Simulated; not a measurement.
# NbH (quintet): one geometry, many settings at distance Nb1–H2 = 1.933 Å

What do other methods and options give for NbH (quintet) at this geometry, and how long do they take?

Computed with an electronic-structure code, Gaussian basis. Level: the settings change from run to run.

21 further runs of the same task are left out: 6 for a known fault of the program, 12 that didn't finish, 3 set aside as unsound or not needed. Runs told in other sessions of the task aren't counted.

### Step 1. The geometry

The geometry derives from a PBE0/def2-TZVP stationary point (not a proven minimum). One bond is set to the value named and the two fragments are kept rigid. No spin-orbit coupling is included. Elements past krypton take def2 core potentials.

2 atoms, charge 0, spin multiplicity 5.

Atoms are counted from 1 here; the program's logs count them from 0.

Bond lengths: Nb1–H2 1.933 Å.

### Step 2. BCCD(T) on ROHF/def2-TZVP

in.yaml reads:

```yaml
crystal:
  periodic: [false, false, false]
  atoms:
    - {symbol: Nb, position_ang: [0.000000, 0.000000, 0.000000]}
    - {symbol: H, position_ang: [0.000000, 0.000000, 1.933000]}
basis:
  gaussian: {orbitals: def2-TZVP}
magnetization: {spin_polarized: false, initial_magnetization: 4}
correlation: {method: bccd_t, electrons: outside_noble_gas}
accuracy: high
```

Launch:

```sh
$ dft run in.yaml --threads 1 --pin off --events-out ev --progress --plain --max-ram 2393MiB
```

The program printed:

```text
Functional definition: HF
  name "HF"
  cite "Fock, Z. Phys. 61, 126 (1930) doi:10.1007/BF01340294"
  parent pbe
  exchange = exact_x
  correlation = 0
749 factors; integrals over basis functions are off by at most 3.1e-9 eV
mean field evaluation 1: about -1546.6735 eV, gradient 1.0e1 eV
mean field evaluation 2: about -1546.6774 eV, gradient 1.0e1 eV
mean field evaluation 4: about -1547.8407 eV, gradient 1.6e0 eV
mean field evaluation 8: about -1547.8923 eV, gradient 3.3e-1 eV
mean field evaluation 16: about -1547.8958 eV, gradient 2.4e-7 eV
mean field evaluation 32: about -1547.2594 eV, gradient 8.0e-1 eV
mean field evaluation 64: about -1547.8928 eV, gradient 9.9e-1 eV
mean field evaluation 96: about -1547.8958 eV, gradient 1.1e-7 eV
mean field evaluation 128: about -1546.8398 eV, gradient 2.4e-2 eV
mean field evaluation 160: about -1547.1795 eV, gradient 6.9e-1 eV
mean field evaluation 192: about -1547.8956 eV, gradient 4.7e-2 eV
mean field evaluation 224: about -1547.7847 eV, gradient 1.4e-3 eV
mean field evaluation 256: about -1547.8937 eV, gradient 5.9e-1 eV
mean field evaluation 288: about -1547.1297 eV, gradient 2.1e-5 eV
mean field evaluation 320: about -1547.7847 eV, gradient 2.5e-4 eV
mean field evaluation 352: about -1541.7402 eV, gradient 1.1e0 eV
mean field evaluation 384: about -1547.8958 eV, gradient 5.2e-3 eV
mean field evaluation 416: about -1546.8366 eV, gradient 8.1e-3 eV
mean field evaluation 448: about -1546.5785 eV, gradient 7.4e0 eV
mean field evaluation 480: about -1545.8248 eV, gradient 4.8e-1 eV
mean field evaluation 512: about -1545.1709 eV, gradient 3.5e-3 eV
mean field evaluation 544: about -1545.2205 eV, gradient 8.5e-2 eV
mean field evaluation 576: about -1544.9129 eV, gradient 8.8e-1 eV
mean field evaluation 608: about -1544.5804 eV, gradient 5.4e-1 eV
mean field evaluation 640: about -1544.1926 eV, gradient 3.6e-1 eV
mean field evaluation 672: about -1547.8952 eV, gradient 1.1e-1 eV
mean field evaluation 704: about -1547.7731 eV, gradient 5.0e-1 eV
mean field evaluation 736: about -1547.2147 eV, gradient 4.0e-2 eV
mean field evaluation 768: about -1546.8366 eV, gradient 7.6e-4 eV
mean field evaluation 800: about -1546.3537 eV, gradient 5.4e-1 eV
mean field evaluation 832: about -1545.8296 eV, gradient 7.7e-4 eV
mean field evaluation 864: about -1545.1836 eV, gradient 3.0e-3 eV
mean field evaluation 896: about -1544.3553 eV, gradient 7.6e0 eV
mean field evaluation 928: about -1544.8529 eV, gradient 1.2e0 eV
mean field evaluation 960: about -1544.1976 eV, gradient 1.5e-4 eV
mean field evaluation 992: about -1547.8958 eV, gradient 1.1e-2 eV
mean field evaluation 1024: about -1547.7847 eV, gradient 6.8e-3 eV
mean field evaluation 1056: about -1545.1828 eV, gradient 7.9e-2 eV
mean field evaluation 1088: about -1545.2202 eV, gradient 1.7e-2 eV
mean field evaluation 1120: about -1547.7808 eV, gradient 1.8e0 eV
mean field evaluation 1152: about -1547.6981 eV, gradient 1.1e0 eV
mean field evaluation 1184: about -1546.8366 eV, gradient 1.8e-2 eV
mean field evaluation 1216: about -1546.7455 eV, gradient 9.2e-1 eV
mean field evaluation 1248: about -1547.3146 eV, gradient 1.1e0 eV
mean field evaluation 1280: about -1545.4194 eV, gradient 1.6e-3 eV
mean field evaluation 1312: about -1545.2014 eV, gradient 1.0e-3 eV
mean field evaluation 1344: about -1545.1709 eV, gradient 1.1e-2 eV
mean field evaluation 1376: about -1546.2383 eV, gradient 2.7e-2 eV
mean field evaluation 1408: about -1545.1780 eV, gradient 1.5e0 eV
mean field evaluation 1440: about -1546.0231 eV, gradient 4.7e0 eV
mean field evaluation 1472: about -1547.8957 eV, gradient 3.5e-2 eV
mean field evaluation 1504: about -1547.2147 eV, gradient 3.1e-2 eV
mean field evaluation 1536: about -1546.8366 eV, gradient 1.5e-3 eV
mean field evaluation 1568: about -1545.2289 eV, gradient 1.0e-1 eV
mean field evaluation 1600: about -1547.3717 eV, gradient 1.7e0 eV
mean field evaluation 1632: about -1544.8595 eV, gradient 1.2e1 eV
mean field evaluation 1664: about -1547.8763 eV, gradient 5.0e-1 eV
mean field evaluation 1696: about -1547.4124 eV, gradient 7.2e0 eV
mean field evaluation 1728: about -1547.7805 eV, gradient 5.9e-1 eV
mean field evaluation 1760: about -1546.9895 eV, gradient 2.9e0 eV
mean field evaluation 1792: about -1545.2155 eV, gradient 5.6e-1 eV
mean field evaluation 1824: about -1546.7261 eV, gradient 3.9e-1 eV
mean field evaluation 1856: about -1545.2014 eV, gradient 1.2e-2 eV
mean field evaluation 1888: about -1544.9130 eV, gradient 1.9e0 eV
mean field evaluation 1920: about -1545.1836 eV, gradient 1.3e-2 eV
mean field evaluation 1952: about -1545.1834 eV, gradient 7.0e-2 eV
mean field evaluation 1984: about -1546.7423 eV, gradient 5.3e-2 eV
mean field -1547.89578029 eV, -56.8841207242 hartree, gradient 1.8e-8 eV, S^2 6.000000; 40 other end points of the search recorded, 0 dependent functions left out
mean field evaluation 2016: about -1548.0636 eV, gradient 1.4e-1 eV
mean field evaluation 2048: about -1547.9340 eV, gradient 2.3e0 eV
mean field evaluation 2080: about -1547.4027 eV, gradient 6.7e-1 eV
mean field evaluation 2112: about -1547.3016 eV, gradient 7.3e-1 eV
mean field evaluation 2144: about -1547.9901 eV, gradient 2.6e-1 eV
determinant -1547.89578029 eV, -56.8841207242 hartree, with singles and doubles -1550.03367826 eV, -56.9626870255 hartree
determinant -1547.78465646 eV, -56.8800369989 hartree, with singles and doubles -1549.97425658 eV, -56.9605033192 hartree
determinant -1547.21471482 eV, -56.8590920298 hartree, with singles and doubles -1549.42595407 eV, -56.9403535734 hartree
determinant -1547.12974505 eV, -56.8559694483 hartree, with singles and doubles -1549.07035889 eV, -56.9272856915 hartree
determinant -1546.83660133 eV, -56.8451966155 hartree, with singles and doubles -1548.82260500 eV, -56.9181809042 hartree
determinant -1546.75226315 eV, -56.8420972446 hartree, with singles and doubles -1548.76106396 eV, -56.9159193127 hartree
determinant -1546.35807485 eV, -56.8276110914 hartree, with singles and doubles -1548.45706295 eV, -56.9047474816 hartree
determinant -1546.23827298 eV, -56.8232084539 hartree, with singles and doubles -1548.30327613 eV, -56.8990959200 hartree
determinant -1545.82961825 eV, -56.8081906697 hartree, with singles and doubles -1547.97970682 eV, -56.8872049673 hartree
determinant -1545.41936492 eV, -56.7931141378 hartree, with singles and doubles -1547.55296041 eV, -56.8715223262 hartree
determinant -1545.23273573 eV, -56.7862556418 hartree, with singles and doubles -1547.41356694 eV, -56.8663997104 hartree
determinant -1545.22071202 eV, -56.7858137786 hartree, with singles and doubles -1547.36644359 eV, -56.8646679594 hartree
determinant -1545.22017243 eV, -56.7857939490 hartree, with singles and doubles -1547.38640717 eV, -56.8654016074 hartree
determinant -1545.20141753 eV, -56.7851047191 hartree, with singles and doubles -1547.37214939 eV, -56.8648776435 hartree
determinant -1545.18356630 eV, -56.7844486986 hartree, with singles and doubles -1547.25041120 eV, -56.8604038475 hartree
determinant -1545.17087189 eV, -56.7839821877 hartree, with singles and doubles -1547.24158070 eV, -56.8600793325 hartree
determinant -1544.66897937 eV, -56.7655379777 hartree, with singles and doubles -1546.83850919 eV, -56.8452667280 hartree
determinant -1544.49056472 eV, -56.7589813602 hartree, with singles and doubles -1546.81885432 eV, -56.8445444248 hartree
determinant -1547.89578029 eV, -56.8841207242 hartree, with singles and doubles -1550.03610396 eV, -56.9627761684 hartree
determinant -1547.78465646 eV, -56.8800369989 hartree, with singles and doubles -1549.97919536 eV, -56.9606848158 hartree
mean field evaluation 2176: about -1547.7816 eV, gradient 3.2e0 eV
4 core orbitals not correlated: weight in the atoms' cores, before any rotation towards them, 0.999 or more for the frozen orbitals, at most 0.000 for the correlated occupied ones
reference -1547.89578029 eV, -56.8841207242 hartree; 5, 1 occupied and 37, 41 virtual orbitals, 749 factors
second order -1.66194314 eV of doubles, -0.01431193 eV of singles
cycle   1  -2.14158749 eV  change   -1.3e-3 eV  update   1.4e-2
cycle   2  -2.13664098 eV  change    4.9e-3 eV  update   4.1e-3
cycle   3  -2.13512793 eV  change    1.5e-3 eV  update   2.4e-3
cycle   4  -2.13513337 eV  change   -5.4e-6 eV  update   1.1e-3
cycle   5  -2.13511619 eV  change    1.7e-5 eV  update   6.2e-4
cycle   6  -2.13503913 eV  change    7.7e-5 eV  update   3.4e-4
cycle   7  -2.13506194 eV  change   -2.3e-5 eV  update   1.8e-4
cycle   8  -2.13509375 eV  change   -3.2e-5 eV  update   9.3e-5
cycle   9  -2.13507102 eV  change    2.3e-5 eV  update   4.9e-5
cycle  10  -2.13507396 eV  change   -2.9e-6 eV  update   1.9e-5
cycle  11  -2.13507514 eV  change   -1.2e-6 eV  update   9.0e-6
cycle  12  -2.13507617 eV  change   -1.0e-6 eV  update   4.1e-6
cycle  13  -2.13507611 eV  change    5.9e-8 eV  update   2.0e-6
cycle  14  -2.13507634 eV  change   -2.2e-7 eV  update   1.0e-6
cycle  15  -2.13507669 eV  change   -3.6e-7 eV  update   6.0e-7
cycle  16  -2.13507677 eV  change   -7.2e-8 eV  update   4.5e-7
cycle  17  -2.13507685 eV  change   -8.7e-8 eV  update   3.8e-7
cycle  18  -2.13507682 eV  change    3.0e-8 eV  update   3.4e-7
cycle  19  -2.13507671 eV  change    1.1e-7 eV  update   3.3e-7
cycle  20  -2.13507671 eV  change    5.8e-9 eV  update   3.2e-7
cycle  21  -2.13507666 eV  change    4.2e-8 eV  update   3.0e-7
cycle  22  -2.13507668 eV  change   -1.6e-8 eV  update   2.8e-7
cycle  23  -2.13507668 eV  change  -5.1e-10 eV  update   2.6e-7
cycle  24  -2.13507668 eV  change  -7.8e-10 eV  update   2.5e-7
cycle  25  -2.13507666 eV  change    2.0e-8 eV  update   2.4e-7
cycle  26  -2.13507667 eV  change   -4.3e-9 eV  update   2.3e-7
cycle  27  -2.13507669 eV  change   -2.7e-8 eV  update   2.1e-7
cycle  28  -2.13507671 eV  change   -1.9e-8 eV  update   1.4e-7
cycle  29  -2.13507670 eV  change    1.6e-8 eV  update   7.9e-8
cycle  30  -2.13507669 eV  change    1.1e-8 eV  update   4.6e-8
cycle  31  -2.13507668 eV  change    5.8e-9 eV  update   2.2e-8
cycle  32  -2.13507668 eV  change  -6.1e-10 eV  update   1.0e-8
cycle  33  -2.13507668 eV  change    1.3e-9 eV  update   5.6e-9
cycle  34  -2.13507668 eV  change  -9.8e-10 eV  update   3.3e-9
cycle  35  -2.13507668 eV  change  -3.0e-12 eV  update   2.0e-9
cycle  36  -2.13507668 eV  change  -5.9e-10 eV  update   1.3e-9
cycle  37  -2.13507668 eV  change   4.7e-11 eV  update  7.3e-10
perturbative correction -0.05982357 eV, -0.0021984757 hartree
Total energy: -1550.09068054 eV, -56.9647818208 hartree
```

Wall time 15 s (1 thread of Intel Xeon at 2.60GHz, shared host).

From the report: correlation -2.1949 eV; largest double amplitude 0.06.

### Step 3. MP2 on UHF/def2-TZVP

in.yaml reads:

```yaml
crystal:
  periodic: [false, false, false]
  atoms:
    - {symbol: Nb, position_ang: [0.000000, 0.000000, 0.000000]}
    - {symbol: H, position_ang: [0.000000, 0.000000, 1.933000]}
basis:
  gaussian: {orbitals: def2-TZVP}
magnetization: {spin_polarized: true, initial_magnetization: 4}
correlation: {method: mp2, electrons: outside_noble_gas}
output: {forces: true}
```

Same command.

The program printed:

```text
Functional definition: HF
  name "HF"
  cite "Fock, Z. Phys. 61, 126 (1930) doi:10.1007/BF01340294"
  parent pbe
  exchange = exact_x
  correlation = 0
405 factors; integrals over basis functions are off by at most 1.5e-3 eV
mean field evaluation 1: about -1546.9840 eV, gradient 9.7e0 eV
mean field evaluation 2: about -1546.9889 eV, gradient 9.7e0 eV
mean field evaluation 4: about -1547.9312 eV, gradient 1.8e0 eV
mean field evaluation 8: about -1548.0624 eV, gradient 1.4e-1 eV
mean field evaluation 16: about -1547.0911 eV, gradient 3.1e0 eV
mean field evaluation 32: about -1547.9358 eV, gradient 1.6e-3 eV
mean field evaluation 64: about -1547.3013 eV, gradient 7.2e-1 eV
mean field evaluation 96: about -1548.0629 eV, gradient 2.2e-1 eV
mean field evaluation 128: about -1548.0633 eV, gradient 1.5e-1 eV
mean field evaluation 160: about -1547.4214 eV, gradient 7.1e-1 eV
mean field evaluation 192: about -1548.0632 eV, gradient 1.2e-1 eV
mean field evaluation 224: about -1547.9358 eV, gradient 1.0e-2 eV
mean field -1548.06338912 eV, -56.8902802349 hartree, gradient 1.9e-6 eV, S^2 6.028848; 22 other end points of the search recorded, 0 dependent functions left out
4 core orbitals not correlated: weight in the atoms' cores, before any rotation towards them, 0.999 or more for the frozen orbitals, at most 0.000 for the correlated occupied ones
reference -1548.06338912 eV, -56.8902802349 hartree; 5, 1 occupied and 37, 41 virtual orbitals, 405 factors
second order -1.64331368 eV of doubles, -0.00000000 eV of singles
the calculation of the forces begins
Total energy: -1549.70670279 eV, -56.9506708988 hartree
Atom 0 at     0.000000     0.000000     0.000000 Å, force     0.000000    -0.000000     1.331811 eV/Å
Atom 1 at     0.000000     0.000000     1.933000 Å, force    -0.000000     0.000000    -1.331811 eV/Å
Dipole moment:    -0.000000    -0.000000    -0.638321 e Å
```

Run time: 1.8 s. Hardware: 1 thread of Intel Xeon at 2.60GHz, shared host.

From the report: ⟨S²⟩ of the determinant 6.029 (pure quintet: 6.00).

### Step 4. BCCD on UHF/def2-mTZVP

in.yaml reads:

```yaml
crystal:
  periodic: [false, false, false]
  atoms:
    - {symbol: Nb, position_ang: [0.000000, 0.000000, 0.000000]}
    - {symbol: H, position_ang: [0.000000, 0.000000, 1.933000]}
basis:
  gaussian: {orbitals: def2-mTZVP}
magnetization: {spin_polarized: true, initial_magnetization: 4}
correlation: {method: bccd, electrons: outside_noble_gas}
scf: {lower_state_search: off}
```

Launched as before.

The program printed:

```text
Functional definition: HF
  name "HF"
  cite "Fock, Z. Phys. 61, 126 (1930) doi:10.1007/BF01340294"
  parent pbe
  exchange = exact_x
  correlation = 0
these checks for a lower state are left out or cut short: stability, starts, cluster_reference, orbital_swaps, neighbouring_geometries, increment
417 factors; integrals over basis functions are off by at most 1.6e-4 eV
mean field evaluation 1: about -1546.9980 eV, gradient 7.0e0 eV
mean field evaluation 2: about -1547.0035 eV, gradient 7.0e0 eV
mean field evaluation 4: about -1547.7758 eV, gradient 1.5e0 eV
mean field evaluation 8: about -1547.8808 eV, gradient 2.0e-1 eV
mean field -1547.88267116 eV, -56.8836389725 hartree, gradient 2.9e-6 eV, S^2 6.034596; 0 other end points of the search recorded, 0 dependent functions left out
4 core orbitals not correlated: weight in the atoms' cores, before any rotation towards them, 0.999 or more for the frozen orbitals, at most 0.000 for the correlated occupied ones
reference -1547.88267116 eV, -56.8836389725 hartree; 5, 1 occupied and 27, 31 virtual orbitals, 417 factors
second order -0.87208737 eV of doubles, -0.00000000 eV of singles
cycle   1  -1.08261896 eV  change   -2.1e-1 eV  update   5.2e-2
cycle   2  -1.21520859 eV  change   -1.3e-1 eV  update   2.9e-2
cycle   3  -1.22957018 eV  change   -1.4e-2 eV  update   1.4e-2
cycle   4  -1.23145018 eV  change   -1.9e-3 eV  update   7.6e-3
cycle   5  -1.23599104 eV  change   -4.5e-3 eV  update   4.2e-3
cycle   6  -1.23543719 eV  change    5.5e-4 eV  update   1.9e-3
cycle   7  -1.23623764 eV  change   -8.0e-4 eV  update   8.7e-4
cycle   8  -1.23631194 eV  change   -7.4e-5 eV  update   3.9e-4
cycle   9  -1.23604590 eV  change    2.7e-4 eV  update   1.8e-4
cycle  10  -1.23615115 eV  change   -1.1e-4 eV  update   9.5e-5
cycle  11  -1.23614528 eV  change    5.9e-6 eV  update   3.8e-5
cycle  12  -1.23613339 eV  change    1.2e-5 eV  update   1.9e-5
cycle  13  -1.23612081 eV  change    1.3e-5 eV  update   1.0e-5
cycle  14  -1.23612121 eV  change   -4.0e-7 eV  update   5.5e-6
Total energy: -1549.11879237 eV, -56.9290655891 hartree
Checks for a lower state left out: stability, starts, cluster_reference, orbital_swaps, neighbouring_geometries, increment
```

Run time: 0.78 s. Hardware: 1 thread of Intel Xeon at 2.60GHz, shared host.

From the report: ⟨S²⟩ of the determinant 6.035 (pure quintet: 6.00); correlation -1.2361 eV; largest double amplitude 0.07.

### Step 5. HF (UHF)/def2-mTZVP

in.yaml, as its differences from that of step 4:

```diff
@@ -8,3 +8,4 @@
 magnetization: {spin_polarized: true, initial_magnetization: 4}
-correlation: {method: bccd, electrons: outside_noble_gas}
+hamiltonian: {xc: hf}
 scf: {lower_state_search: off}
+output: {orbitals: {seedname: orbitals}}
```

Same command.

The program printed:

```text
Functional definition: HF
  name "HF"
  cite "Fock, Z. Phys. 61, 126 (1930) doi:10.1007/BF01340294"
  parent pbe
  exchange = exact_x
  correlation = 0
these checks for a lower state are left out or cut short: stability, starts, cluster_reference, orbital_swaps, neighbouring_geometries, increment
417 factors; integrals over basis functions are off by at most 1.6e-4 eV
mean field evaluation 1: about -1546.9980 eV, gradient 7.0e0 eV
mean field evaluation 2: about -1547.0035 eV, gradient 7.0e0 eV
mean field evaluation 4: about -1547.7758 eV, gradient 1.5e0 eV
mean field evaluation 8: about -1547.8808 eV, gradient 2.0e-1 eV
mean field -1547.88267116 eV, -56.8836389725 hartree, gradient 2.9e-6 eV, S^2 6.034596; 0 other end points of the search recorded, 0 dependent functions left out
reference -1547.88267116 eV, -56.8836389725 hartree; 9, 5 occupied and 27, 31 virtual orbitals, 417 factors
Total energy: -1547.88267116 eV, -56.8836389725 hartree
Checks for a lower state left out: stability, starts, cluster_reference, orbital_swaps, neighbouring_geometries, increment
```

Wall time 0.33 s (1 thread of Intel Xeon at 2.60GHz, shared host).

From the report: ⟨S²⟩ of the determinant 6.035 (pure quintet: 6.00).

### Step 6. MP2 on ROHF/def2-TZVP

in.yaml reads:

```yaml
crystal:
  periodic: [false, false, false]
  atoms:
    - {symbol: Nb, position_ang: [0.000000, 0.000000, 0.000000]}
    - {symbol: H, position_ang: [0.000000, 0.000000, 1.933000]}
basis:
  gaussian: {orbitals: def2-TZVP}
magnetization: {spin_polarized: false, initial_magnetization: 4}
correlation: {method: mp2, electrons: all}
scf: {lower_state_search: full}
```

Same command.

The program printed:

```text
Functional definition: HF
  name "HF"
  cite "Fock, Z. Phys. 61, 126 (1930) doi:10.1007/BF01340294"
  parent pbe
  exchange = exact_x
  correlation = 0
405 factors; integrals over basis functions are off by at most 1.5e-3 eV
mean field evaluation 1: about -1546.6729 eV, gradient 1.0e1 eV
mean field evaluation 2: about -1546.6775 eV, gradient 1.0e1 eV
mean field evaluation 4: about -1547.8405 eV, gradient 1.6e0 eV
mean field evaluation 8: about -1547.8923 eV, gradient 3.3e-1 eV
mean field evaluation 16: about -1547.8958 eV, gradient 2.9e-6 eV
mean field evaluation 32: about -1547.7845 eV, gradient 1.1e-1 eV
mean field evaluation 64: about -1547.1796 eV, gradient 6.8e-1 eV
mean field evaluation 96: about -1547.8731 eV, gradient 3.0e-1 eV
mean field evaluation 128: about -1546.8757 eV, gradient 5.1e-1 eV
mean field evaluation 160: about -1547.8940 eV, gradient 8.5e-2 eV
mean field evaluation 192: about -1547.7846 eV, gradient 1.8e-4 eV
mean field evaluation 224: about -1547.6429 eV, gradient 5.8e0 eV
mean field evaluation 256: about -1546.7988 eV, gradient 2.0e0 eV
mean field evaluation 288: about -1547.8958 eV, gradient 1.4e-2 eV
mean field evaluation 320: about -1547.8958 eV, gradient 8.0e-3 eV
mean field evaluation 352: about -1547.8943 eV, gradient 4.3e-1 eV
mean field evaluation 384: about -1545.8296 eV, gradient 4.9e-3 eV
mean field -1547.89577254 eV, -56.8841204395 hartree, gradient 2.9e-6 eV, S^2 6.000000; 31 other end points of the search recorded, 0 dependent functions left out
mean field evaluation 416: about -1546.9840 eV, gradient 9.7e0 eV
mean field evaluation 448: about -1547.9077 eV, gradient 1.8e0 eV
mean field evaluation 480: about -1547.3743 eV, gradient 3.5e-4 eV
mean field evaluation 512: about -1548.0498 eV, gradient 7.3e-1 eV
mean field evaluation 544: about -1548.0548 eV, gradient 1.8e-1 eV
mean field evaluation 576: about -1547.9358 eV, gradient 1.9e-2 eV
reference -1547.89577254 eV, -56.8841204395 hartree; 9, 5 occupied and 37, 41 virtual orbitals, 405 factors
second order -7.13046451 eV of doubles, -0.10701009 eV of singles
Total energy: -1555.13324714 eV, -57.1500927254 hartree
```

Run time: 3 s. Hardware: 1 thread of Intel Xeon at 2.60GHz, shared host.

### Step 7. The runs in one table

Where basis and cores are those of an earlier FCI/def2-TZVP run (-1550.1102 eV), and the records show the same count of frozen orbitals and kind of state, the miss against it is given; a blank cell means that this couldn't be shown.

| level | correlated | functions | energy (eV) | from FCI (meV) | time |
| --- | --- | --- | --- | --- | --- |
| BCCD(T) on ROHF/def2-TZVP | outside noble gas | 46 | -1550.0907 | 19.5 | 15 s |
| MP2 on UHF/def2-TZVP | outside noble gas | 46 | -1549.7067 | 403.5 | 1.8 s |
| BCCD on UHF/def2-mTZVP | outside noble gas | 36 | -1549.1188 |  | 0.78 s |
| HF (UHF)/def2-mTZVP |  | 36 | -1547.8827 |  | 0.33 s |
| MP2 on ROHF/def2-TZVP | all | 46 | -1555.1332 |  | 3 s |

### Step 8. Outcome

```
quantity                            value
    runs                                5
quickest      HF (UHF)/def2-mTZVP, 0.33 s
 slowest  BCCD(T) on ROHF/def2-TZVP, 15 s
```

Total energies in different bases, with other cores or another treatment of relativity can't be set against each other. BCCD(T) on ROHF/def2-TZVP took 46 times as long as HF (UHF)/def2-mTZVP; the jobs differ in more than the method. Among the correlated runs with a miss given, it spans +19 to +403 meV.
